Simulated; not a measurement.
# Bi2Se3: element swaps in one structure

The structure type of Bi2Se3 is kept and its elements are changed: Bi → As, Se → O. Wanted are volume, gap and formation energy of each.

Program: an electronic-structure code. Level of theory: DFT PBEsol, scalar-relativistic, plane waves, PAW. These are calculated values, not measurements.

1 further run of the same task is left out (set aside as unsound or not needed).

### 1 Starting point

Symmetry: R-3m, No. 166, trigonal system. Conventional cell: a = 4.130 Å, b = 4.130 Å, c = 28.609 Å, α = 90.00°, β = 90.00°, γ = 120.00°. Bi (site symmetry 3m) has 6 Se at 2.85 to 3.06 Å as nearest neighbours. Se (site symmetry -3m) has 6 Bi at 3.06 Å as nearest neighbours. Around Se (site symmetry 3m) lie 3 Bi at 2.85 Å.

Coordinates:

```xyz
5
Lattice="2.0651 1.1923 9.5363 -2.0651 1.1923 9.5363 0.0000 -2.3846 9.5363" Properties=species:S:1:pos:R:3 pbc="T T T"
Bi    0.0000    0.0000   11.4508
Bi    0.0000    0.0000   17.1580
Se    0.0000    0.0000    0.0000
Se    0.0000    0.0000    6.0543
Se    0.0000    0.0000   22.5545
```

It goes back to an entry of the Materials Project.

It is the result of an earlier relaxation at this level (volume 28.18 Å³/atom; gap on the mesh: 0.12 eV).

### 2 The substitution Bi → As, Se → O

As2O3 starts from the relaxed positions of Bi2Se3, with all lengths scaled by 0.767, a guess from tabulated radii.

### 3 Probe: one point at the start (As2O3)

File input.yaml:

```yaml
crystal:
  lattice:
    - [1.5848837568, 0.9150330636, 7.3186041274]
    - [-1.5848837568, 0.9150330636, 7.3186041274]
    - [0.0, -1.8300661272, 7.3186041274]
  atoms:
    - { symbol: As, position: [0.4002545612, 0.4002545612, 0.4002545612] }
    - { symbol: As, position: [0.5997454388, 0.5997454388, 0.5997454388] }
    - { symbol: O, position: [0.0, 0.0, 0.0] }
    - { symbol: O, position: [0.2116245805, 0.2116245805, 0.2116245805] }
    - { symbol: O, position: [0.7883754195, 0.7883754195, 0.7883754195] }
basis:
  ecutwfc: 420
kpoints:
  mp_grid: { grid: [6, 6, 6] }
hamiltonian:
  xc: pbesol
scf:
  occupations: { method: gaussian, width: 0.1 }
output:
  forces: true
  stress: true
  eigenvalues: true
```

Launch:

```
$ dft run input.yaml --threads 1 --pin off --max-ram 2560MiB --backend cpu --events-out ev --progress --plain --runs-dir out
```

Log (excerpt; [...] marks lines left out):

```text
[...]
SCF converged after 8 iterations
Free energy (F): -11303.510857 eV
[...]
E sigma→0 (E₀):  -11303.510652 eV
Entropy (-TS):   -0.000410 eV (-0.082 meV/atom)
Fermi energy:    9.265588 eV
[...]
--- Forces (eV/Å), atoms counted from 1 ---
  atom   1  As     0.00000000    -0.00000000     2.43896716
  atom   2  As    -0.00000000     0.00000000    -2.43896716
  atom   3  O     -0.00000000     0.00000000     0.00000000
  atom   4  O      0.00000000    -0.00000000     2.81091390
  atom   5  O     -0.00000000     0.00000000    -2.81091390
[...]
--- Stress (GPa, compression-positive) ---
       -7.705075       0.000000      -0.000000
        0.000000      -7.705075      -0.000000
       -0.000000      -0.000000     -14.456313
  P = ⅓ Tr σ = -9.9555 GPa (-99.555 kbar)
--- Band table (eV; the first three rows and the last of 32) ---
[...]
```

Wall time 2.3 s (1 thread of Intel Xeon Platinum 8488C (Sapphire Rapids), shared host); peak memory 0.41 GiB.

The probe gives pressure -10.0 GPa, largest force 2.81 eV/Å, gap on this mesh 0.10 eV. With stress or forces this large, a rough relaxation on a coarse mesh goes ahead of the careful one.

### 4 Coarse relaxation (As2O3)

input.yaml: that of step 3 with these lines changed.

```diff
@@ -23 +23,6 @@
   eigenvalues: true
+relax:
+  adjacent_minimum: "off"
+  f_tol: 0.05
+  max_steps: 60
+  cell: { stress_tol: 0.5 }
```

Launch:

```
$ dft run input.yaml --threads 1 --pin off --max-ram 2560MiB --backend cpu --events-out ev --progress --plain --runs-dir out
```

Log:

```text
Warning: RAYON_NUM_THREADS=1 ignored (pool sized by the plan → 1); use --threads N
basis.fft_grid_basis auto: the FFT boxes are laid along the combinations [[1, 0, -1], [0, 1, -1], [0, 0, 1]] of the cell's own vectors, 3.170, 3.170 and 7.544 Å long. The dense box has 24×24×54 points. Along the cell's own vectors, as sized, it would have 54×54×54, 5.06 times as many. Of the 12 symmetry operations that the crystal satisfies within crystal.symmetry.tolerance (time reversal apart; of a slab, those that keep its plane) the dense box along the cell's own vectors carries 12, and the one as laid loses 8 of those. basis.fft_grid_basis: typed keeps the cell's own vectors: state it where this run's energies or levels are differenced outside the engine with another run's, or held beside a run that keeps those vectors.
Engine: dft, x86_64-unknown-linux-gnu
Pseudopotentials: kind: paw
Pseudopotential: As, paw, valence charge 15, recommended cutoff 420 eV (normal), As.paw
Pseudopotential: O, paw, valence charge 6, recommended cutoff 420 eV (normal), O.paw
Functional definition: PBEsol
  exchange = pbesol_x
  correlation = pbesol_c
Crystal: 5 atoms, lattice volume = 63.682 Å³
Basis set: ecut = 420 eV, 1255 PW (Γ), FFT grids on a1−a3, a2−a3, a3, exchange–correlation on 48×48×108 points (8 copies of the dense FFT grid, shifted against one another)
Bands: 29, of which v1, the nominal top of the filled ones, is band 24 counted from 1 (23 counted from 0)
Symmetry: 12 space group operations
Space group: R-3m (ITA 166), of the structure as read, at distance tolerance 4.0e-5 Å
k-points: 32 of 216
Non-local potential: As, projectors of the file, l = 0: 2, l = 1: 2, l = 2: 3, l = 3: 1
Non-local potential: O, projectors of the file, l = 0: 2, l = 1: 2, l = 2: 1
PAW form: soft (Blöchl's): semilocal exchange-correlation on the pseudo side does not see the compensation charge
PAW frozen core: As, regenerated for the run's functional, and the local potential with it (the file was generated under x = pbe(κ = 0.804, μ = 0.2195149727645171), c = pbe(β = 0.06672455060314922))
PAW frozen core: O, regenerated for the run's functional, and the local potential with it (the file was generated under x = pbe(κ = 0.804, μ = 0.2195149727645171), c = pbe(β = 0.06672455060314922))
PAW one-centre angular grid: As, 590 points (default); XC on 64 Gauss nodes
PAW one-centre angular grid: O, 110 points (default); XC on 64 Gauss nodes
Initial density: superposition of atomic densities (neutral atoms: chi_scale 0, normalization atom), corrected by the library's trained network
Initial wavefunctions: pseudopotential atomic-orbital guess
Functional: x = pbesol(κ = 0.804, μ = 0.12345679012345678), c = pbesol(β = 0.046)
SCF iter   1: F=—  HF=-11303.573458 eV  |F-HF|=—  |Δ(HF+E_count)|=         —  Δρ=2.25e-2  dr2=3.62e-1  ethr=1.77e-3  ⟨swp⟩=5.2  Hψ=3802  notcnv=0
preconditioner: auto → Resta (q_TF=auto, 2.603 Å⁻¹)  ε∞=6.2  [insulator: Δε(μ)=0.112 eV  Ē_g=10.793 eV  σ=0.100 eV  W_gap=0.57  n_scr=24 (ndim 8)  ℏωp=24.6 eV  f_vac=0.024  D(μ)=0.08/eV (n_scr^D=0)  ε∞_Penn≈6.2]
SCF iter   2: F=—  HF=-11303.524650 eV  |F-HF|=—  |Δ(HF+E_count)|=   4.88e-2  Δρ=1.16e-2  dr2=1.09e-1  ethr=7.54e-4  ⟨swp⟩=2.0  Hψ=1512  notcnv=0  defer=30
SCF iter   3: F=—  HF=-11303.511250 eV  |F-HF|=—  |Δ(HF+E_count)|=   1.34e-2  Δρ=2.67e-3  dr2=6.00e-3  ethr=2.28e-4  ⟨swp⟩=2.1  Hψ=1238  notcnv=0  defer=30
SCF iter   4: F=—  HF=-11303.510752 eV  |F-HF|=—  |Δ(HF+E_count)|=   4.99e-4  Δρ=1.15e-3  dr2=5.21e-4  ethr=1.25e-5  ⟨swp⟩=1.9  Hψ=1030  notcnv=0  defer=30
SCF iter   5: F=—  HF=-11303.510844 eV  |F-HF|=—  |Δ(HF+E_count)|=   9.29e-5  Δρ=3.31e-4  dr2=7.69e-5  ethr=1.08e-6  ⟨swp⟩=2.0  Hψ=1207  notcnv=0  defer=30
SCF iter   6: F=—  HF=-11303.510854 eV  |F-HF|=—  |Δ(HF+E_count)|=   9.39e-6  Δρ=1.05e-4  dr2=6.45e-6  ethr=1.60e-7  ⟨swp⟩=2.7  Hψ=1725  notcnv=0  defer=30
SCF iter   7: F=—  HF=-11303.510857 eV  |F-HF|=—  |Δ(HF+E_count)|=   3.26e-6  Δρ=2.24e-5  dr2=4.69e-7  ethr=1.34e-8  ⟨swp⟩=2.0  Hψ=1270  notcnv=0  defer=30
SCF iter   8: F=-11303.510857 eV  HF=-11303.510857 eV  |F-HF|=3.40e-9  |Δ(HF+E_count)|=   4.03e-8  Δρ=3.28e-6  dr2=5.49e-9  ethr=2.08e-10  ⟨swp⟩=7.8  Hψ=3635  notcnv=0
SCF 1 converged in 8 iterations: F = -11303.510857 eV  dr2 = 5.49e-9
relax step   1: F+E_penalty+E_count = -11303.51085713 eV  Δ(F+E_penalty+E_count) = +0.000e0 eV  max|allowed force component| = 2.811e0 eV/Å  Δτ_max = 0.0000 Å  P = -9.955 GPa  Ω = 63.682 Å³  (8 SCF iters, dr2 threshold 1.00e-7 eV, accepted)
Crystal: 5 atoms, lattice volume = 64.021 Å³
Basis set: ecut = 420 eV, 1283 PW (Γ), FFT grids on a1−a3, a2−a3, a3, exchange–correlation on 48×48×108 points (8 copies of the dense FFT grid, shifted against one another)
Initial density: handed on by an earlier stage of this run
Initial wavefunctions: those handed on with the density
iter 1 solved again at ethr=1.56e-3 eV; its pass at ethr=3.10e-3 eV (dr2=7.50e-1 eV) is discarded
SCF iter   1: F=—  HF=-11304.372202 eV  |F-HF|=—  |Δ(HF+E_count)|=         —  Δρ=3.57e-2  dr2=7.59e-1  ethr=1.56e-3  ⟨swp⟩=1.0  Hψ=4595  notcnv=0
preconditioner: auto → Resta (q_TF=auto, 2.600 Å⁻¹)  ε∞=5.5  [insulator: Δε(μ)=0.383 eV  Ē_g=11.556 eV  σ=0.100 eV  W_gap=0.99  n_scr=22 (ndim 8)  ℏωp=24.6 eV  f_vac=0.048  D(μ)=0.02/eV (n_scr^D=0)  ε∞_Penn≈5.5]
SCF iter   2: F=—  HF=-11304.278375 eV  |F-HF|=—  |Δ(HF+E_count)|=   9.38e-2  Δρ=2.12e-2  dr2=3.38e-1  ethr=1.56e-3  ⟨swp⟩=2.4  Hψ=1442  notcnv=0
preconditioner: auto → LDOS  [insulator: Δε(μ)=0.171 eV  Ē_g=11.416 eV  σ=0.100 eV  W_gap=0.71  n_scr=22 (ndim 8)  ℏωp=24.6 eV  f_vac=0.052  D(μ)=0.49/eV (n_scr^D=2)  ε∞_Penn≈5.6  β→1.0]
SCF iter   3: F=—  HF=-11304.238524 eV  |F-HF|=—  |Δ(HF+E_count)|=   3.99e-2  Δρ=4.85e-3  dr2=1.75e-2  ethr=7.04e-4  ⟨swp⟩=2.0  Hψ=1311  notcnv=0  defer=28
SCF iter   4: F=—  HF=-11304.237407 eV  |F-HF|=—  |Δ(HF+E_count)|=   1.12e-3  Δρ=2.27e-3  dr2=3.85e-3  ethr=3.65e-5  ⟨swp⟩=2.1  Hψ=1299  notcnv=0  defer=28
SCF iter   5: F=—  HF=-11304.236905 eV  |F-HF|=—  |Δ(HF+E_count)|=   5.01e-4  Δρ=4.57e-4  dr2=9.57e-5  ethr=8.02e-6  ⟨swp⟩=2.0  Hψ=1163  notcnv=0  defer=28
SCF iter   6: F=—  HF=-11304.236909 eV  |F-HF|=—  |Δ(HF+E_count)|=   3.41e-6  Δρ=1.44e-4  dr2=8.79e-6  ethr=1.99e-7  ⟨swp⟩=2.5  Hψ=1356  notcnv=0  defer=28
SCF iter   7: F=—  HF=-11304.236911 eV  |F-HF|=—  |Δ(HF+E_count)|=   2.46e-6  Δρ=2.48e-5  dr2=7.63e-7  ethr=1.83e-8  ⟨swp⟩=2.0  Hψ=1192  notcnv=0  defer=28
SCF iter   8: F=-11304.236911 eV  HF=-11304.236911 eV  |F-HF|=9.00e-10  |Δ(HF+E_count)|=   5.26e-8  Δρ=5.53e-6  dr2=1.43e-8  ethr=1.04e-9  ⟨swp⟩=7.7  Hψ=4192  notcnv=0
SCF 2 converged in 8 iterations: F = -11304.236911 eV  dr2 = 1.43e-8
relax step   2: F+E_penalty+E_count = -11304.23691112 eV  Δ(F+E_penalty+E_count) = -7.261e-1 eV  max|allowed force component| = 6.688e-1 eV/Å  Δτ_max = 0.1947 Å  P = -4.432 GPa  Ω = 64.021 Å³  energy of the carried Pulay correction = -1.353e-3 eV  (8 SCF iters, dr2 threshold 5.00e-7 eV, accepted)
Crystal: 5 atoms, lattice volume = 64.811 Å³
Basis set: ecut = 420 eV, 1267 PW (Γ), FFT grids on a1−a3, a2−a3, a3, exchange–correlation on 48×48×108 points (8 copies of the dense FFT grid, shifted against one another)
iter 1 solved again at ethr=3.33e-4 eV; its pass at ethr=3.10e-3 eV (dr2=1.60e-1 eV) is discarded
SCF iter   1: F=—  HF=-11304.316526 eV  |F-HF|=—  |Δ(HF+E_count)|=         —  Δρ=2.68e-2  dr2=1.60e-1  ethr=3.33e-4  ⟨swp⟩=1.1  Hψ=4562  notcnv=0
preconditioner: auto → LDOS  [insulator: Δε(μ)=0.191 eV  Ē_g=12.047 eV  σ=0.100 eV  W_gap=0.76  n_scr=24 (ndim 8)  ℏωp=24.4 eV  f_vac=0.133  D(μ)=0.58/eV (n_scr^D=2)  ε∞_Penn≈5.1  β→1.0]
SCF iter   2: F=—  HF=-11304.323347 eV  |F-HF|=—  |Δ(HF+E_count)|=   6.82e-3  Δρ=1.43e-2  dr2=1.09e-1  ethr=3.32e-4  ⟨swp⟩=2.4  Hψ=1710  notcnv=0
SCF iter   3: F=—  HF=-11304.290544 eV  |F-HF|=—  |Δ(HF+E_count)|=   3.28e-2  Δρ=2.28e-3  dr2=1.89e-3  ethr=2.28e-4  ⟨swp⟩=2.0  Hψ=1543  notcnv=0  defer=3
SCF iter   4: F=—  HF=-11304.290403 eV  |F-HF|=—  |Δ(HF+E_count)|=   1.40e-4  Δρ=3.33e-4  dr2=6.91e-5  ethr=3.94e-6  ⟨swp⟩=2.0  Hψ=1401  notcnv=0  defer=3
SCF iter   5: F=—  HF=-11304.290387 eV  |F-HF|=—  |Δ(HF+E_count)|=   1.58e-5  Δρ=8.01e-5  dr2=3.38e-6  ethr=1.44e-7  ⟨swp⟩=2.0  Hψ=1306  notcnv=0  defer=3
SCF iter   6: F=-11304.290388 eV  HF=-11304.290388 eV  |F-HF|=2.05e-8  |Δ(HF+E_count)|=   8.56e-7  Δρ=1.69e-5  dr2=2.16e-7  ethr=1.04e-9  ⟨swp⟩=7.5  Hψ=4421  notcnv=0
SCF 3 converged in 6 iterations: F = -11304.290388 eV  dr2 = 2.16e-7
relax step   3: F+E_penalty+E_count = -11304.29038826 eV  Δ(F+E_penalty+E_count) = -5.348e-2 eV  max|allowed force component| = 1.976e-1 eV/Å  Δτ_max = 0.1945 Å  P = +4.180 GPa  Ω = 64.811 Å³  energy of the carried Pulay correction = -4.469e-3 eV  (6 SCF iters, dr2 threshold 5.00e-7 eV, accepted)
[... 13 lines left out ...]
relax step   4: F+E_penalty+E_count = -11304.30886287 eV  Δ(F+E_penalty+E_count) = -1.847e-2 eV  max|allowed force component| = 7.922e-2 eV/Å  Δτ_max = 0.0235 Å  P = -0.422 GPa  Ω = 66.525 Å³  energy of the carried Pulay correction = -1.111e-2 eV  (7 SCF iters, dr2 threshold 5.00e-7 eV, accepted)
[... 9 lines left out ...]
relax step   5: F+E_penalty+E_count = -11304.31007576 eV  Δ(F+E_penalty+E_count) = -1.213e-3 eV  max|allowed force component| = 1.018e-2 eV/Å  Δτ_max = 0.0058 Å  P = -0.063 GPa  Ω = 66.375 Å³  energy of the carried Pulay correction = -1.053e-2 eV  (5 SCF iters, dr2 threshold 3.92e-7 eV, accepted)
[... 10 lines left out ...]
relax step   6: F+E_penalty+E_count = -11304.32363610 eV  Δ(F+E_penalty+E_count) = -1.356e-2 eV  max|allowed force component| = 1.048e-2 eV/Å  Δτ_max = 0.0000 Å  P = +0.238 GPa  Ω = 66.375 Å³  stress off target by 5.84e-1 GPa  SCF on the basis re-selected at this cell (its energy is not comparable with the rows above)  (6 SCF iters)
[... 12 lines left out ...]
relax step   7: F+E_penalty+E_count = -11304.32253609 eV  Δ(F+E_penalty+E_count) = +1.100e-3 eV  max|allowed force component| = 9.139e-3 eV/Å  Δτ_max = 0.0234 Å  P = +0.098 GPa  Ω = 67.084 Å³  energy of the carried Pulay correction = -2.744e-3 eV  (6 SCF iters, dr2 threshold 5.00e-7 eV, accepted)
iter 1 solved again at ethr=4.98e-8 eV; its pass at ethr=3.10e-3 eV (dr2=2.39e-5 eV) is discarded
SCF iter   1: F=—  HF=-11304.325366 eV  |F-HF|=—  |Δ(HF+E_count)|=         —  Δρ=1.47e-4  dr2=1.60e-6  ethr=4.98e-8  ⟨swp⟩=3.1  Hψ=6105  notcnv=0
preconditioner: auto → LDOS  [insulator: Δε(μ)=0.249 eV  Ē_g=11.747 eV  σ=0.100 eV  W_gap=0.89  n_scr=24 (ndim 8)  ℏωp=24.0 eV  f_vac=0.138  D(μ)=0.32/eV (n_scr^D=2)  ε∞_Penn≈5.2  β→1.0]
SCF iter   2: F=—  HF=-11304.325439 eV  |F-HF|=—  |Δ(HF+E_count)|=   7.37e-5  Δρ=7.26e-5  dr2=3.08e-6  ethr=3.33e-9  ⟨swp⟩=2.1  Hψ=1465  notcnv=0
SCF iter   3: F=—  HF=-11304.325439 eV  |F-HF|=—  |Δ(HF+E_count)|=   4.43e-7  Δρ=3.89e-5  dr2=1.34e-6  ethr=3.33e-9  ⟨swp⟩=2.0  Hψ=1379  notcnv=0
SCF iter   4: F=—  HF=-11304.325439 eV  |F-HF|=—  |Δ(HF+E_count)|=   2.00e-7  Δρ=1.71e-5  dr2=1.86e-7  ethr=2.79e-9  ⟨swp⟩=2.0  Hψ=1020  notcnv=0
SCF iter   5: F=—  HF=-11304.325439 eV  |F-HF|=—  |Δ(HF+E_count)|=   3.46e-8  Δρ=3.29e-6  dr2=6.98e-9  ethr=3.87e-10  ⟨swp⟩=2.0  Hψ=1163  notcnv=0
SCF iter   6: F=-11304.325439 eV  HF=-11304.325439 eV  |F-HF|=1.06e-10  |Δ(HF+E_count)|=  6.91e-10  Δρ=4.84e-7  dr2=1.47e-10  ethr=1.04e-11  ⟨swp⟩=4.2  Hψ=3086  notcnv=0
SCF 8 converged in 6 iterations: F = -11304.325439 eV  dr2 = 1.47e-10
relax step   8: F+E_penalty+E_count = -11304.32543856 eV  Δ(F+E_penalty+E_count) = -2.902e-3 eV  max|allowed force component| = 9.336e-3 eV/Å  Δτ_max = 0.0000 Å  P = +0.137 GPa  Ω = 67.084 Å³  stress off target by 4.48e-1 GPa  SCF on the basis re-selected at this cell (its energy is not comparable with the rows above)  (6 SCF iters)
basis re-selected at this cell: Δ(F+E_penalty+E_count) = -2.902e-3 eV, ΔP = +0.039 GPa vs the last step (what re-selecting the basis moved, of the pressure what is left beyond the Pulay correction that the steps carried, after the strain that the cell walked since its last selection, with what the two solves' SCF thresholds leave and, on support functions, any second-order correction that the steps lacked; it is no measure of the basis error at this ecutwfc). This SCF's stress stands 4.48e-1 GPa from its target on what of the cell is left free (relax.cell.stress_tol is 5.00e-1 GPa) and its largest allowed force component is 9.34e-3 eV/Å (relax.f_tol is 5.00e-2 eV/Å): within both
SCF converged after 6 iterations
Free energy (F): -11304.325439 eV
Harris-Foulkes:  -11304.325439 eV  (|F-HF|=1.06e-10)
Internal energy: -11304.323834 eV  (E = F + TS)
E sigma→0 (E₀):  -11304.324637 eV
Entropy (-TS):   -0.001604 eV (-0.321 meV/atom)
Fermi energy:    8.621994 eV
--- Per-component energies (eV) ---
  E_band       = -545.434736
  E_kinetic    = 721.643065
  E_local      = -5173.409147  (includes V_loc(G=0)·N_el)
  E_nonlocal   = -1191.733112
  E_hartree    = 2585.750448
  E_xc         = -375.190744
  E_vxc        = -437.477487  (∫ρ·V_xc dr)
  E_paw        = -4036.781190  (= ΣΔE_a)
  E_vpaw       = 364.034142  (= ΣTr[D̂ρ^β])
  E_aug_tail   = 0.007093  (compensation charges beyond the density's cutoff)
  E_ewald      = -3836.648969
  E_core_change = 2.038721  (= ΣΔE_core)
  E_smearing   = -0.001604  (= −TS)
  E_closure    = 0.000000  (closes the sum)
  Σ components = -11304.325439   (vs F -11304.325439, Δ=0.00e0)
--- Forces (eV/Å), atoms counted from 1 ---
  atom   1  As     0.00000000     0.00000000    -0.00069807
  atom   2  As    -0.00000000    -0.00000000     0.00069807
  atom   3  O      0.00000000     0.00000000    -0.00000000
  atom   4  O      0.00000000     0.00000000    -0.00933595
  atom   5  O     -0.00000000    -0.00000000     0.00933595
  max |Σ_I F_I| component: 1.04e-30 eV/Å
--- Stress (GPa, compression-positive) ---
       -0.018534       0.000000      -0.000000
        0.000000      -0.018534      -0.000000
       -0.000000      -0.000000       0.448040
  P = ⅓ Tr σ = 0.1370 GPa (1.370 kbar)
--- Band table (eV; the first three rows and the last of 32) ---
  k-point 0: bands = ["-28.1288", "-28.1288", "-28.1284", "-28.1284", "-28.1172", "-28.1156", "-28.1045", "-28.1045", "-28.1027", "-28.1027", "-11.7995", "-11.2279", "-9.6702", "-1.4384", "0.2440", "4.6807", "4.6807", "4.7277", "4.7277", "5.7021", "5.7021", "5.8068", "6.1791", "7.0515", "8.7173", "11.9479", "12.2028", "12.2028", "13.4239"]
  k-point 1: bands = ["-28.1304", "-28.1298", "-28.1240", "-28.1236", "-28.1143", "-28.1124", "-28.1075", "-28.1055", "-28.1051", "-28.1030", "-11.4931", "-10.9750", "-9.5464", "-1.5489", "-0.4341", "3.2220", "3.6155", "4.1581", "4.3949", "5.1038", "5.7547", "6.1077", "7.1034", "7.6008", "9.7767", "11.0668", "12.2783", "12.6777", "13.4286"]
  k-point 2: bands = ["-28.1347", "-28.1333", "-28.1143", "-28.1139", "-28.1139", "-28.1115", "-28.1072", "-28.1060", "-28.1048", "-28.1038", "-10.7183", "-10.3891", "-9.3423", "-2.3754", "-1.6644", "1.6308", "3.1522", "3.4187", "3.8092", "4.6548", "5.6726", "5.8773", "6.4943", "8.1520", "10.0605", "11.7370", "12.7973", "13.2467", "13.7565"]
  k-point 31: bands = ["-28.1288", "-28.1288", "-28.1284", "-28.1284", "-28.1172", "-28.1157", "-28.1046", "-28.1046", "-28.1027", "-28.1027", "-11.7530", "-11.3040", "-9.6323", "-1.5164", "0.3422", "4.7031", "4.7031", "4.7046", "4.7046", "5.5088", "5.7010", "5.7010", "6.6946", "6.8049", "8.7156", "11.8951", "12.2280", "12.2280", "13.3945"]
--- Relaxed structure (6 steps of the walk, 6 accepted, 2 SCFs on fresh bases) ---
  F+E_penalty+E_count = -11304.32543856 eV   max|allowed force component| = 9.336e-3 eV/Å   (the final SCF, on the basis selected at the relaxed cell)
  cell:  # Å, volume = 67.0842 Å³
    - [1.5951681318514022, 0.9209707503271197, 7.610563373916991]
    - [-1.5951681318514022, 0.9209707503271197, 7.610563373916991]
    - [-1.2824024264630902e-32, -1.8419415006542394, 7.610563373916991]
  atoms:
    - { symbol: As, position: [0.39708443113885716, 0.39708443113885716, 0.39708443113885716] }
    - { symbol: As, position: [0.602915568861143, 0.602915568861143, 0.602915568861143] }
    - { symbol: O, position: [-5.530683228866626e-19, -5.530683228866688e-19, -5.53068322886666e-19] }
    - { symbol: O, position: [0.22983351872656108, 0.22983351872656108, 0.22983351872656108] }
    - { symbol: O, position: [0.7701664812734392, 0.7701664812734392, 0.7701664812734392] }
```

It took 21 s on 1 thread of Intel Xeon Platinum 8488C (Sapphire Rapids), shared host; peak memory 0.44 GiB.

Step by step:

```csv
step,E - E(step 1) (eV/cell),largest force component (eV/Å),pressure (GPa),volume (Å³)
1,0.0000,2.8109,-9.96,63.68
2,-0.7261,0.6688,-4.43,64.02
3,-0.7795,0.1976,4.18,64.81
4,-0.7980,0.0792,-0.42,66.53
5,-0.7992,0.0102,-0.06,66.38
6,-0.8128,0.0105,0.24,66.38
7,-0.8117,0.0091,0.10,67.08
8,-0.8146,0.0093,0.14,67.08
```

Step 1 is the start. Steps 6, 8 each repeat the geometry before them on a plane-wave basis chosen anew, so the energy can jump there without any move. The walk judges its steps with a correction for the finite basis (Pulay term) that this column leaves out, so accepted steps can climb here and lower ones be refused.

Lengths and angles in the start's conventional setting:

|  | before | after | change |
| --- | --- | --- | --- |
| a (Å) | 3.170 | 3.190 | +0.6 % |
| b (Å) | 3.170 | 3.190 | +0.6 % |
| c (Å) | 21.956 | 22.832 | +4.0 % |
| volume (Å³/atom) | 12.74 | 13.42 | +5.3 % |
| shortest distance (Å) | 2.190 | 2.053 | -6.2 % |
| space group (0.01 Å) | R-3m | R-3m | same |

The run keeps the 12 symmetry operations of the start, so it could not have lowered the symmetry.

(Part 1 of 2 ends here.)
